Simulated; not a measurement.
# CsPbI2Br: energy landscapes, part 3 of 4

The task, for CsPbI2Br: relax the cell and disturb the structure and relax it again.

DFT LDA, scalar-relativistic, plane waves, PAW. Earlier steps stand in the parts before.

### 4 Second relaxation, mesh chosen anew

The input, input.yaml:

```yaml
crystal:
  lattice:
    - [6.176787789, 0.0, 0.0]
    - [0.0, 6.176787789, 0.0]
    - [0.0, 0.0, 5.7508987665]
  atoms:
    - { symbol: Cs, position: [0.5, 0.5, 0.5] }
    - { symbol: Pb, position: [0.0, 0.0, 0.0] }
    - { symbol: I, position: [0.0, 0.5, 0.0] }
    - { symbol: I, position: [0.5, 0.0, 0.0] }
    - { symbol: Br, position: [0.0, 0.0, 0.5] }
basis:
  ecutwfc: 420
kpoints:
  mp_grid: { grid: [6, 6, 6] }
hamiltonian:
  xc: lda
scf:
  occupations: { method: gaussian, width: 0.02 }
output:
  forces: true
  stress: true
  eigenvalues: true
  write_density: true
  write_potential: true
  elf: true
  volumetric_format: npy
relax:
  adjacent_minimum: "off"
  f_tol: 0.005
  max_steps: 80
  cell: { stress_tol: 0.05 }
```

Command:

```console
> dft run input.yaml --threads 1 --pin off --max-ram 2560MiB --backend cpu --events-out ev --progress --plain --runs-dir out
```

What it wrote:

```text
Warning: RAYON_NUM_THREADS=1 ignored (pool sized by the plan → 1); use --threads N
Engine: dft, x86_64-unknown-linux-gnu
Pseudopotentials: kind: paw
Pseudopotential: Cs, paw, valence charge 9, recommended cutoff 420 eV (normal), Cs.paw
Pseudopotential: Pb, paw, valence charge 14, recommended cutoff 420 eV (normal), Pb.paw
Pseudopotential: I, paw, valence charge 17, recommended cutoff 420 eV (normal), I.paw
Pseudopotential: Br, paw, valence charge 7, recommended cutoff 420 eV (normal), Br.paw
Functional definition: SPW92
  exchange = slater_x
  correlation = pw_c
Crystal: 5 atoms, lattice volume = 219.412 Å³
Basis set: ecut = 420 eV, 4319 PW (Γ)
Bands: 39, of which v1, the nominal top of the filled ones, is band 32 counted from 1 (31 counted from 0)
Symmetry: 16 space group operations
Space group: P4/mmm (ITA 123), of the structure as read, at distance tolerance 6.0e-5 Å
k-points: 40 of 216
Non-local potential: Cs, projectors of the file, l = 0: 3, l = 1: 2, l = 2: 2, l = 3: 2
Non-local potential: Pb, projectors of the file, l = 0: 2, l = 1: 2, l = 2: 2, l = 3: 2
Non-local potential: I, projectors of the file, l = 0: 2, l = 1: 2, l = 2: 2, l = 3: 2
Non-local potential: Br, projectors of the file, l = 0: 2, l = 1: 2, l = 2: 2
PAW form: soft (Blöchl's): semilocal exchange-correlation on the pseudo side does not see the compensation charge
PAW frozen core: Cs, regenerated for the run's functional, and the local potential with it (the file was generated under x = pbe(κ = 0.804, μ = 0.2195149727645171), c = pbe(β = 0.06672455060314922))
PAW frozen core: Pb, regenerated for the run's functional, and the local potential with it (the file was generated under x = pbe(κ = 0.804, μ = 0.2195149727645171), c = pbe(β = 0.06672455060314922))
PAW frozen core: I, regenerated for the run's functional, and the local potential with it (the file was generated under x = pbe(κ = 0.804, μ = 0.2195149727645171), c = pbe(β = 0.06672455060314922))
PAW frozen core: Br, regenerated for the run's functional, and the local potential with it (the file was generated under x = pbe(κ = 0.804, μ = 0.2195149727645171), c = pbe(β = 0.06672455060314922))
PAW one-centre angular grid: Cs, 194 points (default); XC on 64 Gauss nodes
PAW one-centre angular grid: Pb, 590 points (default); XC on 64 Gauss nodes
PAW one-centre angular grid: I, 590 points (default); XC on 64 Gauss nodes
PAW one-centre angular grid: Br, 110 points (default); XC on 64 Gauss nodes
Initial density: superposition of atomic densities (neutral atoms: chi_scale 0, normalization atom), corrected by the library's trained network
Initial wavefunctions: pseudopotential atomic-orbital guess
Functional: x = slater, c = lda
SCF iter   1: F=—  HF=-34518.001497 eV  |F-HF|=—  |Δ(HF+E_count)|=         —  Δρ=3.85e-3  dr2=2.23e-2  ethr=1.77e-3  ⟨swp⟩=10.2  Hψ=8373  notcnv=0  defer=2
preconditioner: auto → Resta (q_TF=auto, 2.222 Å⁻¹)  ε∞=2.7  [insulator: Δε(μ)=0.984 eV  Ē_g=12.513 eV  σ=0.020 eV  W_gap=1.00  n_scr=32 (ndim 8)  ℏωp=16.2 eV  f_vac=0.101  D(μ)=0.00/eV (n_scr^D=0)  ε∞_Penn≈2.7]
SCF iter   2: F=—  HF=-34517.995888 eV  |F-HF|=—  |Δ(HF+E_count)|=   5.61e-3  Δρ=2.04e-3  dr2=5.84e-3  ethr=3.49e-5  ⟨swp⟩=3.2  Hψ=2938  notcnv=0  defer=86
SCF iter   3: F=—  HF=-34517.994959 eV  |F-HF|=—  |Δ(HF+E_count)|=   9.29e-4  Δρ=2.67e-4  dr2=1.59e-4  ethr=9.12e-6  ⟨swp⟩=2.9  Hψ=2856  notcnv=0  defer=86
SCF iter   4: F=—  HF=-34517.994951 eV  |F-HF|=—  |Δ(HF+E_count)|=   7.49e-6  Δρ=7.44e-5  dr2=2.25e-5  ethr=2.49e-7  ⟨swp⟩=2.0  Hψ=2754  notcnv=0  defer=86
SCF iter   5: F=—  HF=-34517.994904 eV  |F-HF|=—  |Δ(HF+E_count)|=   4.74e-5  Δρ=1.95e-5  dr2=1.57e-6  ethr=3.51e-8  ⟨swp⟩=2.0  Hψ=2754  notcnv=0  defer=86
SCF iter   6: F=-34517.994904 eV  HF=-34517.994904 eV  |F-HF|=6.11e-10  |Δ(HF+E_count)|=   5.89e-7  Δρ=4.75e-6  dr2=9.46e-8  ethr=1.56e-10  ⟨swp⟩=15.7  Hψ=13482  notcnv=0
SCF 1 converged in 6 iterations: F = -34517.994904 eV  dr2 = 9.46e-8
relax step   1: F+E_penalty+E_count = -34517.99490440 eV  Δ(F+E_penalty+E_count) = +0.000e0 eV  max|allowed force component| = 2.635e-29 eV/Å  Δτ_max = 0.0000 Å  P = -0.118 GPa  Ω = 219.412 Å³  (6 SCF iters, dr2 threshold 1.00e-7 eV, accepted)
Crystal: 5 atoms, lattice volume = 218.726 Å³
Basis set: ecut = 420 eV, 4263 PW (Γ)
Initial density: handed on by an earlier stage of this run
Initial wavefunctions: those handed on with the density
iter 1 solved again at ethr=8.86e-8 eV; its pass at ethr=3.10e-3 eV (dr2=5.67e-5 eV) is discarded
SCF iter   1: F=—  HF=-34517.995551 eV  |F-HF|=—  |Δ(HF+E_count)|=         —  Δρ=6.98e-5  dr2=2.97e-5  ethr=8.86e-8  ⟨swp⟩=3.4  Hψ=8840  notcnv=0
preconditioner: auto → Resta (q_TF=auto, 2.223 Å⁻¹)  ε∞=2.7  [insulator: Δε(μ)=1.001 eV  Ē_g=12.522 eV  σ=0.020 eV  W_gap=1.00  n_scr=32 (ndim 8)  ℏωp=16.3 eV  f_vac=0.083  D(μ)=0.00/eV (n_scr^D=0)  ε∞_Penn≈2.7]
SCF iter   2: F=—  HF=-34517.995541 eV  |F-HF|=—  |Δ(HF+E_count)|=   9.43e-6  Δρ=3.55e-5  dr2=7.61e-6  ethr=4.65e-8  ⟨swp⟩=2.0  Hψ=1822  notcnv=0
SCF iter   3: F=—  HF=-34517.995538 eV  |F-HF|=—  |Δ(HF+E_count)|=   2.94e-6  Δρ=1.04e-5  dr2=5.46e-7  ethr=1.19e-8  ⟨swp⟩=2.0  Hψ=2048  notcnv=0
SCF iter   4: F=-34517.995538 eV  HF=-34517.995538 eV  |F-HF|=6.88e-9  |Δ(HF+E_count)|=   1.40e-7  Δρ=2.29e-6  dr2=1.69e-8  ethr=1.13e-10  ⟨swp⟩=10.3  Hψ=12335  notcnv=0
SCF 2 converged in 4 iterations: F = -34517.995538 eV  dr2 = 1.69e-8
relax step   2: F+E_penalty+E_count = -34517.99553823 eV  Δ(F+E_penalty+E_count) = -6.338e-4 eV  max|allowed force component| = 2.367e-29 eV/Å  Δτ_max = 0.0000 Å  P = -0.053 GPa  Ω = 218.726 Å³  energy of the carried Pulay correction = +7.767e-5 eV  (4 SCF iters, dr2 threshold 7.21e-8 eV, accepted)
Crystal: 5 atoms, lattice volume = 218.164 Å³
Basis set: ecut = 420 eV, 4255 PW (Γ)
iter 1 solved again at ethr=6.05e-8 eV; its pass at ethr=3.10e-3 eV (dr2=3.87e-5 eV) is discarded
SCF iter   1: F=—  HF=-34517.995802 eV  |F-HF|=—  |Δ(HF+E_count)|=         —  Δρ=5.77e-5  dr2=1.96e-5  ethr=6.05e-8  ⟨swp⟩=3.4  Hψ=8916  notcnv=0
preconditioner: auto → Resta (q_TF=auto, 2.224 Å⁻¹)  ε∞=2.7  [insulator: Δε(μ)=0.995 eV  Ē_g=12.529 eV  σ=0.020 eV  W_gap=1.00  n_scr=32 (ndim 8)  ℏωp=16.3 eV  f_vac=0.082  D(μ)=0.00/eV (n_scr^D=0)  ε∞_Penn≈2.7]
SCF iter   2: F=—  HF=-34517.995797 eV  |F-HF|=—  |Δ(HF+E_count)|=   4.93e-6  Δρ=2.97e-5  dr2=5.12e-6  ethr=3.06e-8  ⟨swp⟩=2.0  Hψ=1793  notcnv=0
SCF iter   3: F=—  HF=-34517.995748 eV  |F-HF|=—  |Δ(HF+E_count)|=   4.93e-5  Δρ=8.37e-6  dr2=3.25e-7  ethr=8.00e-9  ⟨swp⟩=2.0  Hψ=2056  notcnv=0
SCF iter   4: F=-34517.995748 eV  HF=-34517.995748 eV  |F-HF|=4.66e-9  |Δ(HF+E_count)|=   7.05e-8  Δρ=1.85e-6  dr2=1.07e-8  ethr=2.36e-11  ⟨swp⟩=10.1  Hψ=12139  notcnv=0
SCF 3 converged in 4 iterations: F = -34517.995748 eV  dr2 = 1.07e-8
relax step   3: F+E_penalty+E_count = -34517.99574794 eV  Δ(F+E_penalty+E_count) = -2.097e-4 eV  max|allowed force component| = 5.128e-30 eV/Å  Δτ_max = 0.0000 Å  P = +0.002 GPa  Ω = 218.164 Å³  energy of the carried Pulay correction = +1.415e-4 eV  (4 SCF iters, dr2 threshold 1.51e-8 eV, accepted)
Initial wavefunctions: pseudopotential atomic-orbital guess (no wavefunctions were taken with the density)
iter 1 solved again at ethr=1.87e-7 eV; its pass at ethr=3.10e-3 eV (dr2=1.19e-4 eV) is discarded
SCF iter   1: F=—  HF=-34517.995649 eV  |F-HF|=—  |Δ(HF+E_count)|=         —  Δρ=5.89e-6  dr2=2.27e-8  ethr=1.87e-7  ⟨swp⟩=4.0  Hψ=13174  notcnv=0
eigensolver tolerance schedule: the retry pair's looser diagonalisation over-reported the residual by 5252.33 of it (diagonalisation noise at 0.46 of the residual, at the tolerance the schedule requests for it); recorded, not acted on — ethr = c·dr2/N_el stays at c = 1.0e-1
preconditioner: auto → Resta (q_TF=auto, 2.224 Å⁻¹)  ε∞=2.7  [insulator: Δε(μ)=0.996 eV  Ē_g=12.529 eV  σ=0.020 eV  W_gap=1.00  n_scr=32 (ndim 8)  ℏωp=16.3 eV  f_vac=0.082  D(μ)=0.00/eV (n_scr^D=0)  ε∞_Penn≈2.7]
SCF iter   2: F=—  HF=-34517.995606 eV  |F-HF|=—  |Δ(HF+E_count)|=   4.26e-5  Δρ=3.00e-6  dr2=6.71e-9  ethr=3.55e-11  ⟨swp⟩=3.6  Hψ=4114  notcnv=0
SCF iter   3: F=—  HF=-34517.995606 eV  |F-HF|=—  |Δ(HF+E_count)|=  2.91e-11  Δρ=5.36e-7  dr2=6.18e-10  ethr=1.05e-11  ⟨swp⟩=2.0  Hψ=2840  notcnv=0
SCF iter   4: F=—  HF=-34517.995606 eV  |F-HF|=—  |Δ(HF+E_count)|=  2.91e-11  Δρ=1.72e-7  dr2=1.06e-10  ethr=1.00e-12  ⟨swp⟩=3.0  Hψ=2962  notcnv=0
SCF iter   5: F=-34517.995606 eV  HF=-34517.995606 eV  |F-HF|=0.00e0  |Δ(HF+E_count)|=    0.00e0  Δρ=4.79e-8  dr2=8.50e-12  ethr=1.00e-12  ⟨swp⟩=8.3  Hψ=8136  notcnv=0
SCF 4 converged in 5 iterations: F = -34517.995606 eV  dr2 = 8.50e-12
relax step   4: F+E_penalty+E_count = -34517.99560610 eV  Δ(F+E_penalty+E_count) = +1.418e-4 eV  max|allowed force component| = 1.499e-29 eV/Å  Δτ_max = 0.0000 Å  P = +0.002 GPa  Ω = 218.164 Å³  stress off target by 1.88e-3 GPa  SCF on the basis re-selected at this cell (its energy is not comparable with the rows above)  (5 SCF iters)
basis re-selected at this cell: Δ(F+E_penalty+E_count) = +1.418e-4 eV, ΔP = +0.000 GPa vs the last step (what re-selecting the basis moved, of the pressure what is left beyond the Pulay correction that the steps carried, after the strain that the cell walked since its last selection, with what the two solves' SCF thresholds leave and, on support functions, any second-order correction that the steps lacked; it is no measure of the basis error at this ecutwfc). This SCF's stress stands 1.88e-3 GPa from its target on what of the cell is left free (relax.cell.stress_tol is 5.00e-2 GPa) and its largest allowed force component is 1.50e-29 eV/Å (relax.f_tol is 5.00e-3 eV/Å): within both
SCF converged after 5 iterations
Free energy (F): -34517.995606 eV
Harris-Foulkes:  -34517.995606 eV  (|F-HF|=0.00e0)
Internal energy: -34517.995606 eV  (E = F + TS)
E sigma→0 (E₀):  -34517.995606 eV
Fermi energy:    5.249098 eV
--- Per-component energies (eV) ---
  E_band       = -991.077775
  E_kinetic    = 945.066926
  E_local      = -6843.805308  (includes V_loc(G=0)·N_el)
  E_nonlocal   = 287.349708
  E_hartree    = 3225.925519
  E_xc         = -909.009869
  E_vxc        = -623.750703  (∫ρ·V_xc dr)
  E_paw        = -26484.056874  (= ΣΔE_a)
  E_vpaw       = -1207.789605  (= ΣTr[D̂ρ^β])
  E_aug_tail   = 0.000154  (compensation charges beyond the density's cutoff)
  E_ewald      = -4741.427646
  E_core_change = 1.961784  (= ΣΔE_core)
  E_smearing   = -0.000000  (= −TS)
  E_closure    = -0.000000  (closes the sum)
  Σ components = -34517.995606   (vs F -34517.995606, Δ=0.00e0)
--- Forces (eV/Å), atoms counted from 1 ---
  atom   1  Cs     0.00000000     0.00000000     0.00000000
  atom   2  Pb     0.00000000     0.00000000     0.00000000
  atom   3  I     -0.00000000     0.00000000     0.00000000
  atom   4  I     -0.00000000     0.00000000     0.00000000
  atom   5  Br     0.00000000    -0.00000000     0.00000000
  max |Σ_I F_I| component: 1.97e-29 eV/Å
--- Stress (GPa, compression-positive) ---
        0.001500       0.000000       0.000000
        0.000000       0.001500       0.000000
        0.000000       0.000000       0.001880
  P = ⅓ Tr σ = 0.0016 GPa (0.016 kbar)
--- Band table (eV; the first three rows and the last of 40) ---
  k-point 0: bands = ["-39.9174", "-39.9172", "-39.8823", "-39.8817", "-39.8785", "-39.8785", "-39.7894", "-39.7894", "-39.7885", "-39.7883", "-16.9456", "-12.2314", "-12.1627", "-12.0582", "-12.0422", "-12.0422", "-9.8721", "-7.9479", "-7.3902", "-3.6841", "-3.6815", "-3.6815", "-2.4510", "0.0955", "0.3430", "0.3430", "2.5808", "2.5808", "2.8893", "2.9011", "2.9514", "2.9514", "7.1861", "7.9510", "8.4131", "8.6415", "8.8658", "8.8658", "10.4743"]
  k-point 1: bands = ["-39.9174", "-39.9172", "-39.8823", "-39.8817", "-39.8785", "-39.8785", "-39.7894", "-39.7894", "-39.7885", "-39.7883", "-16.9452", "-12.2077", "-12.1626", "-12.0582", "-12.0426", "-12.0426", "-9.8792", "-7.9921", "-7.3883", "-3.6801", "-3.6769", "-3.6769", "-2.7374", "0.3811", "0.3811", "0.6925", "2.5039", "2.5039", "2.8094", "2.8137", "2.9179", "2.9179", "7.5403", "8.1761", "8.7271", "8.7511", "9.1143", "9.1143", "9.7746"]
  k-point 2: bands = ["-39.9174", "-39.9172", "-39.8823", "-39.8817", "-39.8785", "-39.8785", "-39.7894", "-39.7894", "-39.7885", "-39.7883", "-16.9445", "-12.1626", "-12.1586", "-12.0582", "-12.0433", "-12.0433", "-9.8950", "-8.0814", "-7.3844", "-3.6801", "-3.6678", "-3.6678", "-3.1157", "0.4645", "0.4645", "1.7050", "2.3460", "2.3460", "2.6739", "2.8530", "2.8530", "2.8562", "8.0188", "8.3772", "8.7605", "9.0778", "9.4778", "9.7399", "9.7399"]
  k-point 39: bands = ["-39.9172", "-39.9172", "-39.8820", "-39.8820", "-39.8785", "-39.8785", "-39.7894", "-39.7894", "-39.7884", "-39.7884", "-16.9433", "-12.1298", "-12.1215", "-12.0602", "-12.0447", "-12.0447", "-9.9009", "-7.7144", "-7.7144", "-4.6198", "-3.7447", "-3.7017", "-3.7017", "1.7495", "1.7495", "1.9116", "2.5359", "2.8784", "3.2767", "3.2767", "3.4437", "4.7514", "5.7471", "5.7471", "5.8981", "8.2103", "9.2112", "9.2112", "9.3122"]
--- Relaxed structure (3 steps of the walk, 3 accepted, 1 SCFs on fresh bases) ---
  F+E_penalty+E_count = -34517.99560610 eV   max|allowed force component| = 1.499e-29 eV/Å   (the final SCF, on the basis selected at the relaxed cell)
  cell:  # Å, volume = 218.1643 Å³
    - [6.15801423416598, 9.861723218413802e-35, 0.0]
    - [9.861723218413802e-35, 6.15801423416598, 0.0]
    - [0.0, 0.0, 5.753106032125138]
  atoms:
    - { symbol: Cs, position: [0.5, 0.5, 0.5] }
    - { symbol: Pb, position: [-1.8383787523290773e-37, 1.2655505903714663e-38, 0.0] }
    - { symbol: I, position: [1.2165937649018338e-36, 0.5, 0.0] }
    - { symbol: I, position: [0.5, 7.165109733456688e-38, 0.0] }
    - { symbol: Br, position: [-6.722167026826484e-37, 1.2655505903714663e-38, 0.5] }
```

It took 2.2 min on 1 thread of Intel Xeon Platinum 8175M at 2.50GHz (Skylake/Cascade Lake), shared host; peak memory 0.68 GiB.

Relaxation path:

```csv
step,energy from step 1 (eV/cell),largest force component (eV/Å),pressure (GPa),volume (Å³)
1,0.0000,0.0000,-0.12,219.41
2,-0.0006,0.0000,-0.05,218.73
3,-0.0008,0.0000,0.00,218.16
4,-0.0007,0.0000,0.00,218.16
```

Step 1 is the start. Step 4 repeats the geometry before it on a plane-wave basis chosen anew for that cell, so its energy need not be comparable with the rows above.

|  | before | after | change |
| --- | --- | --- | --- |
| a (Å) | 6.177 | 6.158 | -0.3 % |
| b (Å) | 6.177 | 6.158 | -0.3 % |
| c (Å) | 5.751 | 5.753 | 0.0 % |
| volume (Å³/atom) | 43.88 | 43.63 | -0.6 % |
| shortest distance (Å) | 2.875 | 2.877 | 0.0 % |
| space group (0.01 Å) | P4/mmm | P4/mmm | same |

The run keeps the 16 symmetry operations of the start, so it could not have lowered the symmetry.

Density in a lattice plane of the grid's cell (edges 6.16 and 5.75 Å, at 0.000 of the third edge), which holds Pb and I and Br.

Ten even steps from ' ' (0.01 e/Å³) to '@' (18.50 e/Å³):
```
----..              ::++**++::              ..--
....                  ......                  ..
                                                
                                                
                                                
                                                
                                                
                                                
                                                
                                                
                                                
                                                
                                                
                                                
                                                
....                  ......                  ..
----..              ::++**++::              ..--
++==::              --%%@@%%--              ::==
```
Columns run along the first of these edges and rows up along the second, over one cell in 24 and 18 even steps from the bottom left corner. Atoms in the plane (fractional): Pb at (1.00, 0.00), I at (0.50, 0.00), Br at (1.00, 0.50).

ELF in the same plane.

Ten even steps from '0' (0.00) to '9' (0.88):
```
002442367653235676324420
334432367766566776323443
444321247887778874212344
222110025788888752001122
444321002478887420012344
988763100134543100136788
789986310001110001368998
027998620000000002689972
005998630000000003689950
027998620000000002689972
789986310001110001368998
988763100134543100136788
444321002478887420012344
222110025788888752001122
444321247887778874212344
334432367766566776323443
002442367653235676324420
001443377642624677334410
```
Columns run along the first of these edges and rows up along the second, over one cell in 24 and 18 even steps from the bottom left corner. Atoms in the plane (fractional): Pb at (1.00, 0.00), I at (0.50, 0.00), Br at (1.00, 0.50).

Both are smooth fields of the valence electrons: close to the nuclei they are not physical.

The highest ELF values outside the cores: 0.90 in the shell around Br, 0.9 Å from Br; 0.80 beside I, off the lines to its neighbours, 1.4 Å from I.

[end of part 3 of 4]
